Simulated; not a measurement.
# C9H8: geometry and frequencies at several levels

Wanted for C9H8: geometry and frequencies at several levels.

Method: the levels named in each step.

## Step 1: Starting point

Bond lengths (14 of 18 bonds, heavy atoms first): C1–C2 1.337 Å, C2–C3 1.450 Å, C3–C4 1.386 Å, C4–C5 1.385 Å, C5–C6 1.387 Å, C6–C7 1.389 Å, C3–C8 1.404 Å, C7–C8 1.378 Å, C1–C9 1.498 Å, C8–C9 1.498 Å, C1–H10 1.076 Å, C2–H11 1.076 Å, C4–H12 1.080 Å, C5–H13 1.080 Å. Angles (14 of 30 angles, heavy atoms first): C1–C2–C3 109.5°, C2–C1–C9 111.1°, C2–C3–C4 131.3°, C2–C3–C8 108.2°, C4–C3–C8 120.5°, C3–C4–C5 118.4°, C4–C5–C6 120.9°, C5–C6–C7 120.9°, C6–C7–C8 118.5°, C3–C8–C7 120.7°, C3–C8–C9 108.8°, C7–C8–C9 130.5°, C1–C9–C8 102.4°, C1–C2–H11 126.8°.

Structure file:

```xyz
17

C    -2.3870    0.4052    0.1472
C    -1.4368    1.3394    0.2574
C    -0.1326    0.7217    0.1170
C     1.1433    1.2606    0.1569
C     2.2238    0.4108   -0.0142
C     2.0365   -0.9479   -0.2224
C     0.7601   -1.4935   -0.2616
C    -0.3197   -0.6547   -0.0898
C    -1.7883   -0.9493   -0.0802
H    -3.4501    0.5572    0.2084
H    -1.5848    2.3918    0.4231
H     1.2925    2.3185    0.3177
H     3.2275    0.8099    0.0139
H     2.8953   -1.5897   -0.3557
H     0.6220   -2.5532   -0.4239
H    -2.1247   -1.3879   -1.0183
H    -2.0601   -1.6476    0.7206
```

## Step 2: A rough first relaxation, PBE-D4/def2-SVP

Input file input.yaml:

```yaml
crystal:
  periodic: [false, false, false]
  atoms:
    - { symbol: C, position_ang: [-2.38698, 0.40518, 0.14718] }
    - { symbol: C, position_ang: [-1.43681, 1.3394, 0.25743] }
    - { symbol: C, position_ang: [-0.1326, 0.72167, 0.11701] }
    - { symbol: C, position_ang: [1.14329, 1.26061, 0.15688] }
    - { symbol: C, position_ang: [2.22377, 0.41081, -0.01417] }
    - { symbol: C, position_ang: [2.03652, -0.9479, -0.2224] }
    - { symbol: C, position_ang: [0.76006, -1.49348, -0.26159] }
    - { symbol: C, position_ang: [-0.31972, -0.65471, -0.08976] }
    - { symbol: C, position_ang: [-1.78829, -0.94929, -0.0802] }
    - { symbol: H, position_ang: [-3.45005, 0.55722, 0.20836] }
    - { symbol: H, position_ang: [-1.58476, 2.39182, 0.42313] }
    - { symbol: H, position_ang: [1.29248, 2.31846, 0.3177] }
    - { symbol: H, position_ang: [3.22746, 0.80986, 0.01387] }
    - { symbol: H, position_ang: [2.89534, -1.5897, -0.35574] }
    - { symbol: H, position_ang: [0.62196, -2.55321, -0.42395] }
    - { symbol: H, position_ang: [-2.12473, -1.38787, -1.01833] }
    - { symbol: H, position_ang: [-2.06006, -1.64759, 0.7206] }
basis:
  gaussian: { orbitals: def2-SVP }
hamiltonian:
  xc: pbe
  dispersion: d4
relax:
  f_tol: 0.03
  max_steps: 200
```

The run is started by

```console
$ dft run input.yaml --threads 4 --pin off --max-ram 10240MiB --backend cpu --events-out ev --progress --plain --runs-dir out
```

The runs that follow: Relaxation, PBE0-D4/def2-TZVP; Relaxation, PBE0-D4/def2-SVP; Frequencies, PBE0-D4/def2-SVP.

**Question.** What will these runs give? Wanted: C1–C2 at PBE0-D4/def2-SVP; C1–C9 at PBE0-D4/def2-SVP; C2–C3 at PBE0-D4/def2-SVP; frequencies at PBE0-D4/def2-SVP.

As calculated:

```
                       quantity             value
      C1–C2 at PBE0-D4/def2-SVP           1.348 Å
      C1–C9 at PBE0-D4/def2-SVP           1.501 Å
      C2–C3 at PBE0-D4/def2-SVP           1.462 Å
frequencies at PBE0-D4/def2-SVP  198 to 3252 cm⁻¹
```

In words: The C–C distance spreads over 0.008 Å, from PBE0-D4/def2-TZVP (shortest) to PBE0-D4/def2-SVP. Measured dipole moment of C9H8: 0.62 D (NIST CCCBDB Release 22 (SRD 101), experimental dipoles). This calculation gives 0.76 D (+22.3 %). That is PBE0-D4/def2-SVP. No mode is imaginary, so the geometry is a minimum.

**Sources of the measured values.**

From NIST CCCBDB Release 22 (SRD 101), experimental dipoles, for the gas of C9H8: dipole moment 0.62 D.

Cost: 4 timed runs behind this (inputs of 17 atoms) needed 14 s to 5.4 min of wall time each, on 4 threads of Arm Neoverse V1. For example: PBE0-D4/def2-SVP relaxation, 22 s; PBE0-D4/def2-TZVP relaxation, 70 s; PBE0-D4/def2-SVP vibrational analysis, 5.4 min. This isn't a like-for-like benchmark. The hosts were shared, so the times are rough. The program was a development build.
